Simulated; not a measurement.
# TeAu3Cl2: what a guessed cell relaxes into, part 2 of 3

Aim: relax a trial structure of TeAu3Cl2 and see where it ends.

DFT PBE, scalar-relativistic, plane waves, PAW. Earlier steps stand in the parts before.

## Step 4: Full relaxation

The input, input.yaml:

```yaml
crystal:
  lattice:
    - [6.40989155, 0.0, 0.0]
    - [-3.20494578, 5.55112892, 0.0]
    - [0.0, 0.0, 4.22146043]
  atoms:
    - { symbol: Te, position: [0.0, 0.0, 0.0] }
    - { symbol: Au, position: [0.0, 0.5, 0.5] }
    - { symbol: Au, position: [0.5, 0.5, 0.5] }
    - { symbol: Au, position: [0.5, 0.0, 0.5] }
    - { symbol: Cl, position: [0.66666667, 0.33333333, 0.0] }
    - { symbol: Cl, position: [0.33333333, 0.66666667, 0.0] }
basis:
  ecutwfc: 420
kpoints:
  mp_grid: { grid: [6, 6, 10] }
hamiltonian:
  xc: pbe
scf:
  occupations: { method: gaussian, width: 0.1 }
output:
  forces: true
  stress: true
  eigenvalues: true
  write_density: true
  write_potential: true
  elf: true
  volumetric_format: npy
relax:
  adjacent_minimum: "off"
  f_tol: 0.01
  max_steps: 80
  cell: { stress_tol: 0.05 }
```

Run with:

```
dft run input.yaml --threads 1 --pin off --max-ram 2048MiB --backend cpu --events-out ev --progress --plain --runs-dir out
```

Standard output:

```text
Warning: RAYON_NUM_THREADS=1 ignored (pool sized by the plan → 1); use --threads N
Engine: dft, aarch64-unknown-linux-gnu
Pseudopotentials: kind: paw
Pseudopotential: Te, paw, valence charge 16, recommended cutoff 420 eV (normal), Te.paw
Pseudopotential: Au, paw, valence charge 19, recommended cutoff 420 eV (normal), Au.paw
Pseudopotential: Cl, paw, valence charge 7, recommended cutoff 420 eV (normal), Cl.paw
Functional definition: PBE
  parameter kappa = 0.804
  parameter beta = 0.06672455060314922
  exchange = pbe_x(kappa = kappa, mu = beta*pi^2/3)
  correlation = pbe_c(beta = beta)
Crystal: 6 atoms, lattice volume = 150.209 Å³
Basis set: ecut = 420 eV, 2943 PW (Γ), exchange–correlation on 90×90×60 points (8 copies of the dense FFT grid, shifted against one another)
Bands: 53, of which v1, the nominal top of the filled ones, is band 44 counted from 1 (43 counted from 0)
Symmetry: 24 space group operations
Space group: P6/mmm (ITA 191), of the structure as read, at distance tolerance 5.3e-5 Å
k-points: 42 of 360
Non-local potential: Te, projectors of the file, l = 0: 2, l = 1: 2, l = 2: 2, l = 3: 2
Non-local potential: Au, projectors of the file, l = 0: 3, l = 1: 2, l = 2: 2, l = 3: 1
Non-local potential: Cl, projectors of the file, l = 0: 2, l = 1: 2, l = 2: 2
PAW form: soft (Blöchl's): semilocal exchange-correlation on the pseudo side does not see the compensation charge
PAW one-centre angular grid: Te, 590 points (default); XC on 64 Gauss nodes
PAW one-centre angular grid: Au, 590 points (default); XC on 64 Gauss nodes
PAW one-centre angular grid: Cl, 110 points (default); XC on 64 Gauss nodes
Initial density: superposition of atomic densities (neutral atoms: chi_scale 0, normalization atom), corrected by the library's trained network
Initial wavefunctions: pseudopotential atomic-orbital guess
Functional: x = pbe(κ = 0.804, μ = 0.2195149727645171), c = pbe(β = 0.06672455060314922)
SCF iter   1: F=—  HF=-48583.522991 eV  |F-HF|=—  |Δ(HF+E_count)|=         —  Δρ=5.40e-3  dr2=1.12e-1  ethr=1.77e-3  ⟨swp⟩=7.2  Hψ=8206  notcnv=0  defer=17
preconditioner: auto → Kerker (q_TF=auto, 2.491 Å⁻¹)  [metal: Δε(μ)=0.016 eV  Ē_g=8.585 eV  σ=0.100 eV  W_gap=0.09  n_scr=44 (ndim 8)  ℏωp=22.1 eV  f_vac=0.000  D(μ)=5.82/eV (n_scr^D=44)]
SCF iter   2: F=—  HF=-48583.507430 eV  |F-HF|=—  |Δ(HF+E_count)|=   1.56e-2  Δρ=2.90e-3  dr2=3.00e-2  ethr=1.29e-4  ⟨swp⟩=1.1  Hψ=2565  notcnv=0  defer=29
SCF iter   3: F=—  HF=-48583.500487 eV  |F-HF|=—  |Δ(HF+E_count)|=   6.94e-3  Δρ=6.15e-4  dr2=1.80e-3  ethr=3.45e-5  ⟨swp⟩=2.0  Hψ=2734  notcnv=0  defer=29
SCF iter   4: F=—  HF=-48583.500240 eV  |F-HF|=—  |Δ(HF+E_count)|=   2.46e-4  Δρ=2.88e-4  dr2=1.77e-4  ethr=2.07e-6  ⟨swp⟩=2.0  Hψ=2720  notcnv=0  defer=29
SCF iter   5: F=—  HF=-48583.500249 eV  |F-HF|=—  |Δ(HF+E_count)|=   8.99e-6  Δρ=7.57e-5  dr2=1.54e-5  ethr=2.03e-7  ⟨swp⟩=2.5  Hψ=2953  notcnv=0  defer=29
SCF iter   6: F=—  HF=-48583.500255 eV  |F-HF|=—  |Δ(HF+E_count)|=   5.92e-6  Δρ=2.20e-5  dr2=9.11e-7  ethr=1.77e-8  ⟨swp⟩=2.0  Hψ=3169  notcnv=0  defer=29
SCF iter   7: F=-48583.500256 eV  HF=-48583.500256 eV  |F-HF|=4.07e-8  |Δ(HF+E_count)|=   6.15e-7  Δρ=5.91e-6  dr2=6.21e-8  ethr=1.15e-10  ⟨swp⟩=15.3  Hψ=17098  notcnv=0
SCF 1 converged in 7 iterations: F = -48583.500256 eV  dr2 = 6.21e-8
relax step   1: F+E_penalty+E_count = -48583.50025587 eV  Δ(F+E_penalty+E_count) = +0.000e0 eV  max|allowed force component| = 1.295e-16 eV/Å  Δτ_max = 0.0000 Å  P = -3.090 GPa  Ω = 150.209 Å³  (7 SCF iters, dr2 threshold 1.00e-7 eV, accepted)
[... from here on, the SCF cycles and remarks between the steps are left out, and one step in 2 is shown ...]
relax step   2: F+E_penalty+E_count = -48583.63043502 eV  Δ(F+E_penalty+E_count) = -1.302e-1 eV  max|allowed force component| = 7.922e-17 eV/Å  Δτ_max = 0.0000 Å  P = +0.115 GPa  Ω = 138.992 Å³  energy of the carried Pulay correction = +1.784e-3 eV  (7 SCF iters, dr2 threshold 6.00e-7 eV, accepted)
relax step   4: F+E_penalty+E_count = -48583.71166601 eV  Δ(F+E_penalty+E_count) = -4.208e-2 eV  max|allowed force component| = 2.467e-17 eV/Å  Δτ_max = 0.0000 Å  P = +0.625 GPa  Ω = 135.777 Å³  energy of the carried Pulay correction = +2.330e-3 eV  (6 SCF iters, dr2 threshold 6.00e-7 eV, accepted)
relax step   6: F+E_penalty+E_count = -48583.87693992 eV  Δ(F+E_penalty+E_count) = -8.197e-2 eV  max|allowed force component| = 7.401e-17 eV/Å  Δτ_max = 0.0000 Å  P = +0.657 GPa  Ω = 134.009 Å³  energy of the carried Pulay correction = +2.654e-3 eV  (7 SCF iters, dr2 threshold 6.00e-7 eV, accepted)
relax step   8: F+E_penalty+E_count = -48584.05867351 eV  Δ(F+E_penalty+E_count) = -8.734e-2 eV  max|allowed force component| = 3.701e-17 eV/Å  Δτ_max = 0.0000 Å  P = +0.923 GPa  Ω = 133.572 Å³  energy of the carried Pulay correction = +2.752e-3 eV  (7 SCF iters, dr2 threshold 6.00e-7 eV, accepted)
relax step  10: F+E_penalty+E_count = -48584.06776301 eV  Δ(F+E_penalty+E_count) = -9.090e-3 eV  max|allowed force component| = 1.889e-17 eV/Å  Δτ_max = 0.0000 Å  P = +0.001 GPa  Ω = 135.196 Å³  energy of the carried Pulay correction = +2.480e-3 eV  (10 SCF iters, accepted)
relax step  12: F+E_penalty+E_count = -48584.06698804 eV  Δ(F+E_penalty+E_count) = +8.618e-4 eV  max|allowed force component| = 5.146e-17 eV/Å  Δτ_max = 0.0000 Å  P = +0.426 GPa  Ω = 134.456 Å³  energy of the carried Pulay correction = +2.604e-3 eV  (9 SCF iters, rejected (line search))
relax step  14: F+E_penalty+E_count = -48584.16247433 eV  Δ(F+E_penalty+E_count) = -9.462e-2 eV  max|allowed force component| = 4.395e-17 eV/Å  Δτ_max = 0.0000 Å  P = +1.112 GPa  Ω = 135.201 Å³  stress off target by 3.21e0 GPa  SCF on the basis re-selected at this cell (its energy is not comparable with the rows above)  (8 SCF iters)
relax step  16: F+E_penalty+E_count = -48584.24519299 eV  Δ(F+E_penalty+E_count) = -4.530e-2 eV  max|allowed force component| = 2.062e-17 eV/Å  Δτ_max = 0.0000 Å  P = +0.665 GPa  Ω = 137.965 Å³  energy of the carried Pulay correction = -3.651e-4 eV  (6 SCF iters, dr2 threshold 6.00e-7 eV, accepted)
relax step  18: F+E_penalty+E_count = -48584.38535609 eV  Δ(F+E_penalty+E_count) = -8.181e-2 eV  max|allowed force component| = 1.850e-17 eV/Å  Δτ_max = 0.0000 Å  P = +0.785 GPa  Ω = 142.489 Å³  energy of the carried Pulay correction = -8.790e-4 eV  (7 SCF iters, dr2 threshold 6.00e-7 eV, accepted)
relax step  20: F+E_penalty+E_count = -48584.52658660 eV  Δ(F+E_penalty+E_count) = -5.790e-2 eV  max|allowed force component| = 1.110e-16 eV/Å  Δτ_max = 0.0000 Å  P = +0.526 GPa  Ω = 148.223 Å³  energy of the carried Pulay correction = -1.545e-3 eV  (6 SCF iters, dr2 threshold 6.00e-7 eV, accepted)
relax step  22: F+E_penalty+E_count = -48584.53534120 eV  Δ(F+E_penalty+E_count) = -1.042e-3 eV  max|allowed force component| = 2.405e-16 eV/Å  Δτ_max = 0.0000 Å  P = -0.000 GPa  Ω = 150.489 Å³  energy of the carried Pulay correction = -1.842e-3 eV  (5 SCF iters, dr2 threshold 3.58e-7 eV, accepted)
relax step  24: F+E_penalty+E_count = -48584.67682721 eV  Δ(F+E_penalty+E_count) = -6.648e-2 eV  max|allowed force component| = 1.789e-16 eV/Å  Δτ_max = 0.0000 Å  P = +0.617 GPa  Ω = 154.548 Å³  energy of the carried Pulay correction = -5.186e-4 eV  (6 SCF iters, dr2 threshold 6.00e-7 eV, accepted)
relax step  26: F+E_penalty+E_count = -48584.74679927 eV  Δ(F+E_penalty+E_count) = -1.977e-2 eV  max|allowed force component| = 2.220e-16 eV/Å  Δτ_max = 0.0000 Å  P = -0.942 GPa  Ω = 165.906 Å³  energy of the carried Pulay correction = -2.497e-3 eV  (6 SCF iters, dr2 threshold 6.00e-7 eV, accepted)
relax step  28: F+E_penalty+E_count = -48584.78469248 eV  Δ(F+E_penalty+E_count) = -3.911e-3 eV  max|allowed force component| = 2.961e-16 eV/Å  Δτ_max = 0.0000 Å  P = +0.000 GPa  Ω = 170.159 Å³  energy of the carried Pulay correction = -2.972e-3 eV  (5 SCF iters, dr2 threshold 5.01e-7 eV, accepted)
relax step  30: F+E_penalty+E_count = -48584.80192697 eV  Δ(F+E_penalty+E_count) = -1.706e-2 eV  max|allowed force component| = 2.035e-16 eV/Å  Δτ_max = 0.0000 Å  P = +0.192 GPa  Ω = 169.823 Å³  stress off target by 5.32e-1 GPa  SCF on the basis re-selected at this cell (its energy is not comparable with the rows above)  (8 SCF iters)
relax step  32: F+E_penalty+E_count = -48584.81897255 eV  Δ(F+E_penalty+E_count) = -7.643e-3 eV  max|allowed force component| = 2.220e-16 eV/Å  Δτ_max = 0.0000 Å  P = +0.104 GPa  Ω = 177.739 Å³  energy of the carried Pulay correction = -9.876e-4 eV  (5 SCF iters, dr2 threshold 3.48e-7 eV, accepted)
relax step  34: F+E_penalty+E_count = -48584.82133206 eV  Δ(F+E_penalty+E_count) = -6.216e-4 eV  max|allowed force component| = 2.837e-16 eV/Å  Δτ_max = 0.0000 Å  P = +0.036 GPa  Ω = 183.115 Å³  energy of the carried Pulay correction = -1.766e-3 eV  (6 SCF iters, dr2 threshold 2.84e-8 eV, accepted)
relax step  36: F+E_penalty+E_count = -48584.82370022 eV  Δ(F+E_penalty+E_count) = -2.401e-3 eV  max|allowed force component| = 2.220e-16 eV/Å  Δτ_max = 0.0000 Å  P = -0.008 GPa  Ω = 183.339 Å³  stress off target by 4.09e-2 GPa  SCF on the basis re-selected at this cell (its energy is not comparable with the rows above)  (7 SCF iters)
[... 1 line left out ...]
SCF converged after 7 iterations
Free energy (F): -48584.823700 eV
Harris-Foulkes:  -48584.823700 eV  (|F-HF|=7.28e-12)
Internal energy: -48584.807438 eV  (E = F + TS)
E sigma→0 (E₀):  -48584.815569 eV
Entropy (-TS):   -0.016262 eV (-2.710 meV/atom)
Fermi energy:    6.099121 eV
--- Per-component energies (eV) ---
  E_band       = -1680.010083
  E_kinetic    = 2312.638631
  E_local      = -12927.809588  (includes V_loc(G=0)·N_el)
  E_nonlocal   = -33.376801
  E_hartree    = 5796.716171
  E_xc         = -1017.418221
  E_vxc        = -1166.286052  (∫ρ·V_xc dr)
  E_paw        = -35099.980490  (= ΣΔE_a)
  E_vpaw       = -1458.613049  (= ΣTr[D̂ρ^β])
  E_aug_tail   = 0.004338  (compensation charges beyond the density's cutoff)
  E_ewald      = -7615.581479
  E_smearing   = -0.016262  (= −TS)
  E_closure    = 0.000000  (closes the sum)
  Σ components = -48584.823700   (vs F -48584.823700, Δ=0.00e0)
--- Forces (eV/Å), atoms counted from 1 ---
  atom   1  Te    -0.00000000     0.00000000     0.00000000
  atom   2  Au     0.00000000     0.00000000     0.00000000
  atom   3  Au     0.00000000     0.00000000     0.00000000
  atom   4  Au    -0.00000000     0.00000000     0.00000000
  atom   5  Cl    -0.00000000     0.00000000     0.00000000
  atom   6  Cl     0.00000000    -0.00000000    -0.00000000
  max |Σ_I F_I| component: 3.70e-17 eV/Å
--- Stress (GPa, compression-positive) ---
       -0.031755       0.000000      -0.000000
        0.000000      -0.031755      -0.000000
       -0.000000      -0.000000       0.040893
  P = ⅓ Tr σ = -0.0075 GPa (-0.075 kbar)
--- Band table (eV; the first three rows and the last of 42) ---
[... 4 lines left out ...]
--- Relaxed structure (32 steps of the walk, 30 accepted, 4 SCFs on fresh bases) ---
  F+E_penalty+E_count = -48584.82370022 eV   max|allowed force component| = 2.220e-16 eV/Å   (the final SCF, on the basis selected at the relaxed cell)
  cell:  # Å, volume = 183.3391 Å³
    - [5.1898307831164585, 2.337286176842658e-9, -2.8752534855741797e-31]
    - [-2.594915393582378, 4.4945252983526975, 2.869669377763028e-31]
    - [-1.7692035843501456e-31, 1.0992022454092455e-31, 7.859917632897541]
  atoms:
    - { symbol: Te, position: [-7.369304334157924e-34, -8.914528660464705e-36, 1.0487142399854585e-33] }
    - { symbol: Au, position: [1.0930788676243846e-32, 0.5, 0.5] }
    - { symbol: Au, position: [0.49999999999999994, 0.49999999999999994, 0.5] }
    - { symbol: Au, position: [0.49999999999999994, -1.222823516337849e-32, 0.5] }
    - { symbol: Cl, position: [0.6666666666666666, 0.33333333333333337, 9.954676434788796e-34] }
    - { symbol: Cl, position: [0.33333333333333326, 0.6666666666666666, 1.4364838061186744e-33] }
```

Wall time 14 min (1 thread of Arm Neoverse V1, shared host); peak memory 0.61 GiB.

Relaxation path:

```
step  energy from step 1 (eV/cell)  largest force component (eV/Å)  pressure (GPa)  volume (Å³)
   1                        0.0000                          0.0000           -3.09       150.21
   2                       -0.1302                          0.0000            0.12       138.99
   3                       -0.1693                          0.0000            0.58       136.78
   4                       -0.2114                          0.0000            0.63       135.78
   5                       -0.2947                          0.0000            0.37       135.11
   6                       -0.3767                          0.0000            0.66       134.01
   7                       -0.4711                          0.0000            0.32       134.59
   8                       -0.5584                          0.0000            0.92       133.57
   9                       -0.5229                          0.0000           -2.29       139.25
  10                       -0.5675                          0.0000            0.00       135.20
  11                       -0.5676                          0.0000           -0.01       135.22
  12                       -0.5667                          0.0000            0.43       134.46
  13                       -0.5676                          0.0000            0.00       135.20
  14                       -0.6622                          0.0000            1.11       135.20
  15                       -0.6996                          0.0000            0.98       136.16
  16                       -0.7449                          0.0000            0.66       137.97
  17                       -0.8033                          0.0000            0.56       140.23
  18                       -0.8851                          0.0000            0.78       142.49
  19                       -0.9684                          0.0000            1.02       144.78
  20                       -1.0263                          0.0000            0.53       148.22
  21                       -1.0340                          0.0000           -0.13       151.07
  22                       -1.0351                          0.0000            0.00       150.49
  23                       -1.1101                          0.0000            0.84       150.49
  24                       -1.1766                          0.0000            0.62       154.55
  25                       -1.2268                          0.0000            1.01       157.53
  26                       -1.2465                          0.0000           -0.94       165.91
  27                       -1.2805                          0.0000            0.25       166.51
  28                       -1.2844                          0.0000            0.00       170.16
  29                       -1.2846                          0.0000            0.00       169.82
  30                       -1.3017                          0.0000            0.19       169.82
  31                       -1.3111                          0.0000            0.14       173.14
  32                       -1.3187                          0.0000            0.10       177.74
  33                       -1.3205                          0.0000            0.03       180.09
  34                       -1.3211                          0.0000            0.04       183.11
  35                       -1.3210                          0.0000           -0.02       183.34
  36                       -1.3234                          0.0000           -0.01       183.34
```

Step 1 is the start. Steps 14, 23, 30, 36 each repeat the geometry before them on a plane-wave basis chosen anew, so the energy can jump there without any move. Steps 9, 12 were tried and not accepted.

|  | before | after | change |
| --- | --- | --- | --- |
| a (Å) | 6.410 | 5.190 | -19.0 % |
| b (Å) | 6.410 | 5.190 | -19.0 % |
| c (Å) | 4.221 | 7.860 | +86.2 % |
| volume (Å³/atom) | 25.03 | 30.56 | +22.1 % |
| shortest distance (Å) | 2.807 | 2.595 | -7.6 % |
| space group (0.01 Å) | P6/mmm | P6/mmm | same |

The end holds layers, chains or molecules that no bond joins, and this functional has no dispersion term, so the space between them comes out too large.

Forces and stress were held to the start's 24 operations: a distortion of lower symmetry was not tested.

Density in a lattice plane of the grid's cell (edges 5.19 and 5.19 Å, at 0.000 of the third edge), which holds Te and Cl.

Values in e/Å³, 12 rows by 12 columns:
```
 8.49  1.77  0.33  0.16  0.21  0.30  0.30  0.20  0.16  0.32  1.69  8.20
 0.90  0.33  0.21  0.38  0.86  1.14  0.83  0.36  0.20  0.32  0.82  1.69
 0.21  0.16  0.38  1.23  1.45  1.60  1.22  0.36  0.16  0.20  0.32  0.32
 0.11  0.21  0.86  1.45  0.06  1.54  0.83  0.20  0.11  0.16  0.20  0.16
 0.12  0.30  1.14  1.60  1.54  1.13  0.30  0.12  0.20  0.36  0.36  0.20
 0.14  0.30  0.83  1.22  0.83  0.30  0.13  0.30  0.83  1.22  0.83  0.30
 0.12  0.20  0.36  0.36  0.20  0.12  0.30  1.13  1.54  1.60  1.14  0.30
 0.11  0.16  0.20  0.16  0.11  0.20  0.83  1.54  0.06  1.45  0.86  0.21
 0.21  0.32  0.32  0.20  0.16  0.36  1.22  1.60  1.45  1.23  0.38  0.16
 0.90  1.69  0.82  0.32  0.20  0.36  0.83  1.14  0.86  0.38  0.21  0.33
 8.49  8.20  1.69  0.32  0.16  0.20  0.30  0.30  0.21  0.16  0.33  1.77
17.52  8.49  0.90  0.21  0.11  0.12  0.14  0.12  0.11  0.21  0.90  8.49
```
Columns run along the first of these edges and rows up along the second, over one cell in 12 and 12 even steps from the bottom left corner. Atoms in the plane (fractional): Te at (1.00, 1.00), Cl at (0.67, 0.33), Cl at (0.33, 0.67).

ELF in the same plane.

Ten even steps from '0' (0.01) to '9' (0.87):
```
002433211222222112344200
134432345677765322344211
443334689999987433344333
332347999999998532334444
222479997789997422233333
113699964479996211222222
014899743589973111233321
015899766899731124666531
015899999986211478998741
015899999851015899999851
014789987411268999999851
013566642113799866799851
012333211137998534799841
122222211269997446999631
233333222479998779997422
344443323589999999974323
433344333478999998643334
111244322356777654323443
000244321122222211233420
400243211000000011234200
```
Columns run along the first of these edges and rows up along the second, over one cell in 24 and 20 even steps from the bottom left corner. Atoms in the plane (fractional): Te at (1.00, 1.00), Cl at (0.67, 0.33), Cl at (0.33, 0.67).

Both are smooth fields of the valence electrons: close to the nuclei they are not physical.

Maxima of ELF outside the ion cores: 0.94 beside Te, off the lines to its neighbours, 1.4 Å from Te; 0.91 beside Cl, off the lines to its neighbours, 0.8 Å from Cl.

(Part 2 of 3 ends here.)
